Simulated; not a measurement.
# MoRu: a two-dimensional strain map

This session takes MoRu and sets out to map the energy over biaxial and axial strain.

Method: DFT LDA, scalar-relativistic, plane waves, PAW.

## (1) The starting structure

The structure is hexagonal, space group P-6m2 (No. 187). Conventional cell: a = 2.777 Å, b = 2.777 Å, c = 4.464 Å, α = 90.00°, β = 90.00°, γ = 120.00°. Around Mo (site symmetry -6m2) lie 6 Ru at 2.75 Å and 6 Mo at 2.78 Å. Ru (site symmetry -6m2) has 6 Mo at 2.75 Å and 6 Ru at 2.78 Å as nearest neighbours.

Structure file:

```
Mo Ru
1.0
     2.77741    0.00000    0.00000
    -1.38871    2.40531    0.00000
     0.00000    0.00000    4.46371
Mo Ru
1 1
Cartesian
  1.3887 0.8018 0.0000
  0.0000 1.6035 2.2319
```

Source of the structure: the Materials Project (structure only).

## (2) Quick check of gap, pressure and forces

input.yaml

```yaml
crystal:
  lattice:
    - [2.777414796, 0.0, 0.0]
    - [-1.388707398, 2.4053117702, 0.0]
    - [0.0, 0.0, 4.463707]
  atoms:
    - { symbol: Mo, position: [0.66666667, 0.33333333, 0.0] }
    - { symbol: Ru, position: [0.33333333, 0.66666667, 0.5] }
basis:
  ecutwfc: 420
kpoints:
  mp_grid: { grid: [9, 9, 4] }
hamiltonian:
  xc: lda
scf:
  occupations: { method: gaussian, width: 0.1 }
output:
  forces: true
  stress: true
  eigenvalues: true
```

Log, cut to the lines that bear on the results:

```text
[...]
SCF converged after 6 iterations
Free energy (F): -10600.946028 eV
[...]
E sigma→0 (E₀):  -10600.940770 eV
Entropy (-TS):   -0.010516 eV (-5.258 meV/atom)
Fermi energy:    21.086525 eV
[...]
--- Forces (eV/Å), atoms counted from 1 ---
  atom   1  Mo     0.00000000     0.00000000    -0.00000000
  atom   2  Ru    -0.00000000    -0.00000000     0.00000000
[...]
--- Stress (GPa, compression-positive) ---
      -16.679179       0.000000      -0.000000
       -0.000000     -16.679179      -0.000000
       -0.000000      -0.000000     -18.474753
  P = ⅓ Tr σ = -17.2777 GPa (-172.777 kbar)
--- Band table (eV; the first three rows and the last of 36) ---
  k-point 0: bands = ["-51.3419", "-39.5845", "-21.3814", "-21.0950", "-21.0950", "-13.7245", "-13.0473", "-13.0473", "13.8504", "15.8262", "19.1705", "19.1705", "19.6086", "20.6324", "20.6324", "20.6710", "20.6710", "22.6251", "23.8932"]
[...]
```

Wall time 3.1 s (1 thread of an Arm CPU, shared host); peak memory 0.29 GiB.

No relaxation comes first: the listed cell is the starting point.

## (3) Zero of the scan

input.yaml

```yaml
crystal:
  lattice:
    - [2.777414796, 0.0, 0.0]
    - [-1.388707398, 2.4053117702, 0.0]
    - [0.0, 0.0, 4.463707]
  atoms:
    - { symbol: Mo, position: [0.6666666667, 0.3333333333, 0.0] }
    - { symbol: Ru, position: [0.3333333333, 0.6666666667, 0.5] }
basis:
  ecutwfc: 420
kpoints:
  mp_grid: { grid: [21, 21, 12] }
hamiltonian:
  xc: lda
scf:
  occupations: { method: gaussian, width: 0.15 }
output:
  forces: true
  stress: true
  eigenvalues: true
```

Log, cut to the lines that bear on the results:

```text
Warning: RAYON_NUM_THREADS=1 ignored (pool sized by the plan → 1); use --threads N
[...]
Pseudopotentials: kind: paw
Pseudopotential: Mo, paw, valence charge 14, recommended cutoff 420 eV (normal), Mo.paw
Pseudopotential: Ru, paw, valence charge 16, recommended cutoff 420 eV (normal), Ru.paw
Functional definition: SPW92
[...]
Crystal: 2 atoms, lattice volume = 29.820 Å³
Basis set: ecut = 420 eV, 579 PW (Γ)
Bands: 19, of which v1, the nominal top of the filled ones, is band 15 counted from 1 (14 counted from 0)
Symmetry: 12 space group operations
Space group: P-6m2 (ITA 187), of the structure as read, at distance tolerance 3.1e-5 Å
k-points: 336 of 5292 (time reversal used)
[...]
SCF iter   1: F=—  HF=-10600.944982 eV  |F-HF|=—  |Δ(HF+E_count)|=         —  Δρ=1.09e-2  dr2=2.42e-2  ethr=1.77e-3  ⟨swp⟩=5.0  Hψ=26509  notcnv=0
[...]
SCF iter   6: F=-10600.942442 eV  HF=-10600.942442 eV  |F-HF|=3.39e-9  |Δ(HF+E_count)|=   1.16e-7  Δρ=7.36e-6  dr2=7.26e-9  ethr=3.33e-10  ⟨swp⟩=3.2  Hψ=26760  notcnv=0
[...]
SCF converged after 6 iterations
Free energy (F): -10600.942442 eV
[...]
E sigma→0 (E₀):  -10600.931976 eV
Entropy (-TS):   -0.020932 eV (-10.466 meV/atom)
Fermi energy:    21.001450 eV
[...]
--- Forces (eV/Å), atoms counted from 1 ---
  atom   1  Mo     0.00000000    -0.00000000    -0.00000000
  atom   2  Ru    -0.00000000    -0.00000000     0.00000000
[...]
--- Stress (GPa, compression-positive) ---
      -16.071075       0.000000      -0.000000
        0.000000     -16.071075      -0.000000
       -0.000000      -0.000000     -17.493902
  P = ⅓ Tr σ = -16.5454 GPa (-165.454 kbar)
--- Band table (eV; the first three rows and the last of 336) ---
  k-point 0: bands = ["-51.3426", "-39.6162", "-21.3912", "-21.0910", "-21.0910", "-13.7583", "-13.0746", "-13.0746", "13.8502", "15.8256", "19.1756", "19.1756", "19.5989", "20.6246", "20.6246", "20.6607", "20.6607", "22.6198", "23.8707"]
[...]
```

Wall time 25 s (1 thread of an Arm CPU, shared host); peak memory 0.46 GiB.

Reference values: F = -10600.9424 eV; pressure -16.55 GPa; largest force 0.000 eV/Å; gap on the mesh none (metal).

## (4) Setting up a two-dimensional strain map

The cell is strained by p along both x and y and by q along z, with fractional coordinates fixed.

## (5) Point p = -0.030, q = -0.030

Edit input.yaml of step 3 so:

```diff
@@ -2,5 +2,5 @@
   lattice:
-    - [2.777414796, 0.0, 0.0]
-    - [-1.388707398, 2.4053117702, 0.0]
-    - [0.0, 0.0, 4.463707]
+    - [2.6940923521, 0.0, 0.0]
+    - [-1.3470461761, 2.3331524171, 0.0]
+    - [0.0, 0.0, 4.32979579]
   atoms:
```

Log, cut to the lines that bear on the results:

```text
Warning: RAYON_NUM_THREADS=1 ignored (pool sized by the plan → 1); use --threads N
[...]
Pseudopotentials: kind: paw
Pseudopotential: Mo, paw, valence charge 14, recommended cutoff 420 eV (normal), Mo.paw
Pseudopotential: Ru, paw, valence charge 16, recommended cutoff 420 eV (normal), Ru.paw
Functional definition: SPW92
[...]
Crystal: 2 atoms, lattice volume = 27.216 Å³
Basis set: ecut = 420 eV, 537 PW (Γ)
Bands: 19, of which v1, the nominal top of the filled ones, is band 15 counted from 1 (14 counted from 0)
Symmetry: 12 space group operations
Space group: P-6m2 (ITA 187), of the structure as read, at distance tolerance 3.0e-5 Å
k-points: 336 of 5292 (time reversal used)
[...]
SCF iter   1: F=—  HF=-10601.009473 eV  |F-HF|=—  |Δ(HF+E_count)|=         —  Δρ=1.13e-2  dr2=2.52e-2  ethr=1.77e-3  ⟨swp⟩=5.1  Hψ=26442  notcnv=0
[...]
SCF iter   6: F=-10601.006882 eV  HF=-10601.006882 eV  |F-HF|=8.76e-9  |Δ(HF+E_count)|=   6.37e-8  Δρ=9.52e-6  dr2=1.42e-8  ethr=3.33e-10  ⟨swp⟩=5.3  Hψ=28030  notcnv=0
[...]
SCF converged after 6 iterations
Free energy (F): -10601.006882 eV
[...]
E sigma→0 (E₀):  -10600.997023 eV
Entropy (-TS):   -0.019718 eV (-9.859 meV/atom)
Fermi energy:    23.455093 eV
[...]
--- Forces (eV/Å), atoms counted from 1 ---
  atom   1  Mo     0.00000000     0.00000000     0.00000000
  atom   2  Ru    -0.00000000    -0.00000000     0.00000000
[...]
--- Stress (GPa, compression-positive) ---
       11.096376       0.000000       0.000000
       -0.000000      11.096376       0.000000
        0.000000       0.000000      10.537158
  P = ⅓ Tr σ = 10.9100 GPa (109.100 kbar)
--- Band table (eV; the first three rows and the last of 336) ---
  k-point 0: bands = ["-49.0001", "-37.1318", "-19.1252", "-18.6556", "-18.6556", "-11.2788", "-10.4149", "-10.4149", "15.9137", "17.6981", "21.3433", "21.3433", "21.8161", "22.9919", "22.9919", "22.9964", "22.9964", "25.3398", "26.6552"]
[...]
```

It took 22 s on 1 thread of an Arm CPU, shared host; peak memory 0.45 GiB.

## (6) At p = -0.030, q = 0.000

Edit input.yaml of step 5 so:

```diff
@@ -4,3 +4,3 @@
     - [-1.3470461761, 2.3331524171, 0.0]
-    - [0.0, 0.0, 4.32979579]
+    - [0.0, 0.0, 4.463707]
   atoms:
```

Log, cut to the lines that bear on the results:

```text
[...]
SCF converged after 6 iterations
Free energy (F): -10601.011255 eV
[...]
E sigma→0 (E₀):  -10601.001819 eV
Entropy (-TS):   -0.018873 eV (-9.437 meV/atom)
Fermi energy:    22.620109 eV
[...]
--- Forces (eV/Å), atoms counted from 1 ---
  atom   1  Mo     0.00000000     0.00000000     0.00000000
  atom   2  Ru    -0.00000000    -0.00000000     0.00000000
[...]
--- Stress (GPa, compression-positive) ---
        4.933141      -0.000000       0.000000
        0.000000       4.933141       0.000000
        0.000000       0.000000      -8.257240
  P = ⅓ Tr σ = 0.5363 GPa (5.363 kbar)
--- Band table (eV; the first three rows and the last of 336) ---
  k-point 0: bands = ["-49.8059", "-38.0093", "-19.8764", "-19.4595", "-19.4595", "-12.1577", "-11.2797", "-11.2797", "15.1983", "17.0855", "20.6213", "20.6213", "20.7450", "22.1804", "22.1804", "22.4053", "22.4053", "24.0602", "25.7493"]
[...]
```

Run time: 25 s. Hardware: 1 thread of an Arm CPU, shared host; peak memory 0.45 GiB.

## (7) p = -0.030, q = 0.030

Edit input.yaml of step 6 so:

```diff
@@ -4,3 +4,3 @@
     - [-1.3470461761, 2.3331524171, 0.0]
-    - [0.0, 0.0, 4.463707]
+    - [0.0, 0.0, 4.59761821]
   atoms:
```

Log, cut to the lines that bear on the results:

```text
Warning: RAYON_NUM_THREADS=1 ignored (pool sized by the plan → 1); use --threads N
[...]
Pseudopotentials: kind: paw
Pseudopotential: Mo, paw, valence charge 14, recommended cutoff 420 eV (normal), Mo.paw
Pseudopotential: Ru, paw, valence charge 16, recommended cutoff 420 eV (normal), Ru.paw
Functional definition: SPW92
[...]
Crystal: 2 atoms, lattice volume = 28.899 Å³
Basis set: ecut = 420 eV, 549 PW (Γ)
Bands: 19, of which v1, the nominal top of the filled ones, is band 15 counted from 1 (14 counted from 0)
Symmetry: 12 space group operations
Space group: P-6m2 (ITA 187), of the structure as read, at distance tolerance 3.1e-5 Å
k-points: 336 of 5292 (time reversal used)
[...]
SCF iter   1: F=—  HF=-10600.928194 eV  |F-HF|=—  |Δ(HF+E_count)|=         —  Δρ=1.01e-2  dr2=1.47e-2  ethr=1.77e-3  ⟨swp⟩=5.0  Hψ=26725  notcnv=0
[...]
SCF iter   6: F=-10600.926252 eV  HF=-10600.926252 eV  |F-HF|=2.22e-9  |Δ(HF+E_count)|=   1.76e-9  Δρ=7.82e-6  dr2=1.08e-8  ethr=3.33e-10  ⟨swp⟩=4.3  Hψ=23648  notcnv=0
[...]
SCF converged after 6 iterations
Free energy (F): -10600.926252 eV
[...]
E sigma→0 (E₀):  -10600.916765 eV
Entropy (-TS):   -0.018974 eV (-9.487 meV/atom)
Fermi energy:    21.842501 eV
[...]
--- Forces (eV/Å), atoms counted from 1 ---
  atom   1  Mo     0.00000000     0.00000000     0.00000000
  atom   2  Ru    -0.00000000    -0.00000000     0.00000000
[...]
--- Stress (GPa, compression-positive) ---
        0.155377       0.000000       0.000000
       -0.000000       0.155377       0.000000
        0.000000       0.000000     -23.493008
  P = ⅓ Tr σ = -7.7274 GPa (-77.274 kbar)
--- Band table (eV; the first three rows and the last of 336) ---
  k-point 0: bands = ["-50.5684", "-38.8356", "-20.5964", "-20.2193", "-20.2193", "-12.9845", "-12.0948", "-12.0948", "14.5331", "16.4844", "19.7522", "19.9301", "19.9301", "21.4078", "21.4078", "21.8324", "21.8324", "22.8852", "24.8975"]
[...]
```

Run time: 23 s. Hardware: 1 thread of an Arm CPU, shared host; peak memory 0.46 GiB.

## (8) At p = 0.000, q = -0.030

Edit input.yaml of step 7 so:

```diff
@@ -2,5 +2,5 @@
   lattice:
-    - [2.6940923521, 0.0, 0.0]
-    - [-1.3470461761, 2.3331524171, 0.0]
-    - [0.0, 0.0, 4.59761821]
+    - [2.777414796, 0.0, 0.0]
+    - [-1.388707398, 2.4053117702, 0.0]
+    - [0.0, 0.0, 4.32979579]
   atoms:
```

Log, cut to the lines that bear on the results:

```text
[...]
SCF converged after 6 iterations
Free energy (F): -10600.998088 eV
[...]
E sigma→0 (E₀):  -10600.987010 eV
Entropy (-TS):   -0.022157 eV (-11.079 meV/atom)
Fermi energy:    21.800125 eV
[...]
--- Forces (eV/Å), atoms counted from 1 ---
  atom   1  Mo     0.00000000    -0.00000000     0.00000000
  atom   2  Ru    -0.00000000    -0.00000000     0.00000000
[...]
--- Stress (GPa, compression-positive) ---
      -11.293933       0.000000       0.000000
        0.000000     -11.293933       0.000000
        0.000000       0.000000      -1.888885
  P = ⅓ Tr σ = -8.1589 GPa (-81.589 kbar)
--- Band table (eV; the first three rows and the last of 336) ---
  k-point 0: bands = ["-50.5787", "-38.7786", "-20.6747", "-20.3293", "-20.3293", "-12.9186", "-12.2518", "-12.2518", "14.5168", "16.3991", "19.8561", "19.8561", "20.6263", "21.1783", "21.1783", "21.4340", "21.4340", "23.8398", "24.7411"]
[...]
```

It took 26 s on 1 thread of an Arm CPU, shared host; peak memory 0.46 GiB.

## (9) Point p = 0.000, q = 0.030

Edit input.yaml of step 8 so:

```diff
@@ -4,3 +4,3 @@
     - [-1.388707398, 2.4053117702, 0.0]
-    - [0.0, 0.0, 4.32979579]
+    - [0.0, 0.0, 4.59761821]
   atoms:
```

Log, cut to the lines that bear on the results:

```text
[...]
SCF converged after 6 iterations
Free energy (F): -10600.808311 eV
[...]
E sigma→0 (E₀):  -10600.798193 eV
Entropy (-TS):   -0.020237 eV (-10.119 meV/atom)
Fermi energy:    20.257242 eV
[...]
--- Forces (eV/Å), atoms counted from 1 ---
  atom   1  Mo     0.00000000    -0.00000000     0.00000000
  atom   2  Ru    -0.00000000     0.00000000     0.00000000
[...]
--- Stress (GPa, compression-positive) ---
      -19.653754      -0.000000       0.000000
        0.000000     -19.653754       0.000000
        0.000000       0.000000     -30.083938
  P = ⅓ Tr σ = -23.1305 GPa (-231.305 kbar)
--- Band table (eV; the first three rows and the last of 336) ---
  k-point 0: bands = ["-52.0640", "-40.4043", "-22.0746", "-21.8105", "-21.8105", "-14.5475", "-13.8497", "-13.8497", "13.2304", "15.2631", "18.5241", "18.5241", "18.6459", "19.9284", "19.9284", "20.0871", "20.0871", "21.5003", "23.0528"]
[...]
```

Wall time 27 s (1 thread of an Arm CPU, shared host); peak memory 0.47 GiB.

## (10) p = 0.030, q = -0.030

Edit input.yaml of step 9 so:

```diff
@@ -2,5 +2,5 @@
   lattice:
-    - [2.777414796, 0.0, 0.0]
-    - [-1.388707398, 2.4053117702, 0.0]
-    - [0.0, 0.0, 4.59761821]
+    - [2.8607372399, 0.0, 0.0]
+    - [-1.4303686199, 2.4774711233, 0.0]
+    - [0.0, 0.0, 4.32979579]
   atoms:
```

Log, cut to the lines that bear on the results:

```text
[...]
SCF converged after 6 iterations
Free energy (F): -10600.783829 eV
[...]
E sigma→0 (E₀):  -10600.770219 eV
Entropy (-TS):   -0.027219 eV (-13.609 meV/atom)
Fermi energy:    20.305808 eV
[...]
--- Forces (eV/Å), atoms counted from 1 ---
  atom   1  Mo     0.00000000     0.00000000     0.00000000
  atom   2  Ru    -0.00000000    -0.00000000     0.00000000
[...]
--- Stress (GPa, compression-positive) ---
      -26.549386       0.000000       0.000000
        0.000000     -26.549386       0.000000
        0.000000       0.000000     -12.216850
  P = ⅓ Tr σ = -21.7719 GPa (-217.719 kbar)
--- Band table (eV; the first three rows and the last of 336) ---
  k-point 0: bands = ["-52.0307", "-40.3135", "-22.1053", "-21.8476", "-21.8476", "-14.4364", "-13.9285", "-13.9285", "13.2584", "15.2267", "18.4882", "18.4882", "19.5003", "19.5345", "19.5345", "19.9871", "19.9871", "22.4865", "22.9977"]
[...]
```

Wall time 27 s (1 thread of an Arm CPU, shared host); peak memory 0.46 GiB.

## (11) At p = 0.030, q = 0.000

Edit input.yaml of step 10 so:

```diff
@@ -4,3 +4,3 @@
     - [-1.4303686199, 2.4774711233, 0.0]
-    - [0.0, 0.0, 4.32979579]
+    - [0.0, 0.0, 4.463707]
   atoms:
```

Log, cut to the lines that bear on the results:

```text
Warning: RAYON_NUM_THREADS=1 ignored (pool sized by the plan → 1); use --threads N
[...]
Pseudopotentials: kind: paw
Pseudopotential: Mo, paw, valence charge 14, recommended cutoff 420 eV (normal), Mo.paw
Pseudopotential: Ru, paw, valence charge 16, recommended cutoff 420 eV (normal), Ru.paw
Functional definition: SPW92
[...]
Crystal: 2 atoms, lattice volume = 31.636 Å³
Basis set: ecut = 420 eV, 615 PW (Γ)
Bands: 19, of which v1, the nominal top of the filled ones, is band 15 counted from 1 (14 counted from 0)
Symmetry: 12 space group operations
Space group: P-6m2 (ITA 187), of the structure as read, at distance tolerance 3.2e-5 Å
k-points: 336 of 5292 (time reversal used)
[...]
SCF iter   1: F=—  HF=-10600.676044 eV  |F-HF|=—  |Δ(HF+E_count)|=         —  Δρ=1.15e-2  dr2=3.64e-2  ethr=1.77e-3  ⟨swp⟩=5.0  Hψ=25968  notcnv=0
[...]
SCF iter   6: F=-10600.673122 eV  HF=-10600.673122 eV  |F-HF|=2.42e-8  |Δ(HF+E_count)|=   5.58e-9  Δρ=1.35e-5  dr2=3.90e-8  ethr=3.33e-10  ⟨swp⟩=3.2  Hψ=27283  notcnv=0
[...]
SCF converged after 6 iterations
Free energy (F): -10600.673122 eV
[...]
E sigma→0 (E₀):  -10600.661137 eV
Entropy (-TS):   -0.023970 eV (-11.985 meV/atom)
Fermi energy:    19.534256 eV
[...]
--- Forces (eV/Å), atoms counted from 1 ---
  atom   1  Mo     0.00000000     0.00000000    -0.00000000
  atom   2  Ru    -0.00000000    -0.00000000     0.00000000
[...]
--- Stress (GPa, compression-positive) ---
      -30.410817       0.000000       0.000000
        0.000000     -30.410817       0.000000
        0.000000       0.000000     -24.803047
  P = ⅓ Tr σ = -28.5416 GPa (-285.416 kbar)
--- Band table (eV; the first three rows and the last of 336) ---
  k-point 0: bands = ["-52.7552", "-41.1125", "-22.7866", "-22.5709", "-22.5709", "-15.2374", "-14.7118", "-14.7118", "12.6364", "14.6887", "17.8448", "17.8448", "18.5183", "19.0106", "19.0106", "19.2529", "19.2529", "21.3203", "22.1623"]
[...]
```

Wall time 28 s (1 thread of an Arm CPU, shared host); peak memory 0.47 GiB.

## (12) p = 0.030, q = 0.030

Edit input.yaml of step 11 so:

```diff
@@ -4,3 +4,3 @@
     - [-1.4303686199, 2.4774711233, 0.0]
-    - [0.0, 0.0, 4.463707]
+    - [0.0, 0.0, 4.59761821]
   atoms:
```

Log, cut to the lines that bear on the results:

```text
[...]
SCF converged after 6 iterations
Free energy (F): -10600.494654 eV
[...]
E sigma→0 (E₀):  -10600.483357 eV
Entropy (-TS):   -0.022594 eV (-11.297 meV/atom)
Fermi energy:    18.820242 eV
[...]
--- Forces (eV/Å), atoms counted from 1 ---
  atom   1  Mo     0.00000000     0.00000000     0.00000000
  atom   2  Ru    -0.00000000    -0.00000000     0.00000000
[...]
--- Stress (GPa, compression-positive) ---
      -33.093153       0.000000       0.000000
        0.000000     -33.093153       0.000000
        0.000000       0.000000     -35.061151
  P = ⅓ Tr σ = -33.7492 GPa (-337.492 kbar)
--- Band table (eV; the first three rows and the last of 336) ---
  k-point 0: bands = ["-53.4396", "-41.8644", "-23.4368", "-23.2540", "-23.2540", "-15.9918", "-15.4495", "-15.4495", "12.0579", "14.1606", "17.2291", "17.2291", "17.6047", "18.5033", "18.5033", "18.5580", "18.5580", "20.2508", "21.3767"]
[...]
```

Run time: 30 s. Hardware: 1 thread of an Arm CPU, shared host; peak memory 0.47 GiB.

## (13) At p = -0.030, q = -0.015

Edit input.yaml of step 12 so:

```diff
@@ -2,5 +2,5 @@
   lattice:
-    - [2.8607372399, 0.0, 0.0]
-    - [-1.4303686199, 2.4774711233, 0.0]
-    - [0.0, 0.0, 4.59761821]
+    - [2.6940923521, 0.0, 0.0]
+    - [-1.3470461761, 2.3331524171, 0.0]
+    - [0.0, 0.0, 4.396751395]
   atoms:
```

Log, cut to the lines that bear on the results:

```text
Warning: RAYON_NUM_THREADS=1 ignored (pool sized by the plan → 1); use --threads N
[...]
Pseudopotentials: kind: paw
Pseudopotential: Mo, paw, valence charge 14, recommended cutoff 420 eV (normal), Mo.paw
Pseudopotential: Ru, paw, valence charge 16, recommended cutoff 420 eV (normal), Ru.paw
Functional definition: SPW92
[...]
Crystal: 2 atoms, lattice volume = 27.637 Å³
Basis set: ecut = 420 eV, 549 PW (Γ)
Bands: 19, of which v1, the nominal top of the filled ones, is band 15 counted from 1 (14 counted from 0)
Symmetry: 12 space group operations
Space group: P-6m2 (ITA 187), of the structure as read, at distance tolerance 3.0e-5 Å
k-points: 336 of 5292 (time reversal used)
[...]
SCF iter   1: F=—  HF=-10601.023821 eV  |F-HF|=—  |Δ(HF+E_count)|=         —  Δρ=1.09e-2  dr2=2.20e-2  ethr=1.77e-3  ⟨swp⟩=5.1  Hψ=26537  notcnv=0
[...]
SCF iter   6: F=-10601.021395 eV  HF=-10601.021395 eV  |F-HF|=5.42e-9  |Δ(HF+E_count)|=   8.82e-8  Δρ=7.93e-6  dr2=8.85e-9  ethr=3.33e-10  ⟨swp⟩=5.3  Hψ=27975  notcnv=0
[...]
SCF converged after 6 iterations
Free energy (F): -10601.021395 eV
[...]
E sigma→0 (E₀):  -10601.011759 eV
Entropy (-TS):   -0.019271 eV (-9.636 meV/atom)
Fermi energy:    23.030207 eV
[...]
--- Forces (eV/Å), atoms counted from 1 ---
  atom   1  Mo     0.00000000     0.00000000     0.00000000
  atom   2  Ru    -0.00000000    -0.00000000     0.00000000
[...]
--- Stress (GPa, compression-positive) ---
        7.823076       0.000000       0.000000
        0.000000       7.823076       0.000000
        0.000000       0.000000       0.681669
  P = ⅓ Tr σ = 5.4426 GPa (54.426 kbar)
--- Band table (eV; the first three rows and the last of 336) ---
  k-point 0: bands = ["-49.4089", "-37.5772", "-19.5051", "-19.0635", "-19.0635", "-11.7253", "-10.8537", "-10.8537", "15.5493", "17.3903", "20.9782", "20.9782", "21.2702", "22.5829", "22.5829", "22.6966", "22.6966", "24.6863", "26.1952"]
[...]
```

Run time: 24 s. Hardware: 1 thread of an Arm CPU, shared host; peak memory 0.45 GiB.

## (14) Results of the scan

Energy above the undisturbed cell in meV/atom; points alike by symmetry are filled in, and a dash was not computed:

| p \ q | -0.030 | -0.015 | 0.000 | 0.015 | 0.030 |
| --- | --- | --- | --- | --- | --- |
| -0.030 | -32.2 | -39.5 | -34.4 | – | 8.1 |
| -0.015 | – | – | – | – | – |
| 0.000 | -27.8 | – | 0.0 | – | 67.1 |
| 0.015 | – | – | – | – | – |
| 0.030 | 79.3 | – | 134.7 | – | 223.9 |

Pressure in GPa:

```csv
p \ q,-0.030,-0.015,0.000,0.015,0.030
-0.030,10.9,5.4,0.5,–,-7.7
-0.015,–,–,–,–,–
0.000,-8.2,–,-16.5,–,-23.1
0.015,–,–,–,–,–
0.030,-21.8,–,-28.5,–,-33.7
```

## (15) What came out

| quantity | value |
| --- | --- |
| highest point | 223.9 meV/atom at (p, q) = (0.030, 0.030) |
| lowest point away from the origin | -39.5 meV/atom at (-0.030, -0.015) |

**Reading.** Of the points run, the lowest is (-0.030, -0.015), 39.5 meV/atom below the undisturbed cell, which was taken as given and not relaxed at this level. At |p| = |q| = 0.030, points where p and q have the same sign cost 95.8 meV/atom on average, those of opposite sign 43.7: stretching in the plane is cheaper with a contraction along z.
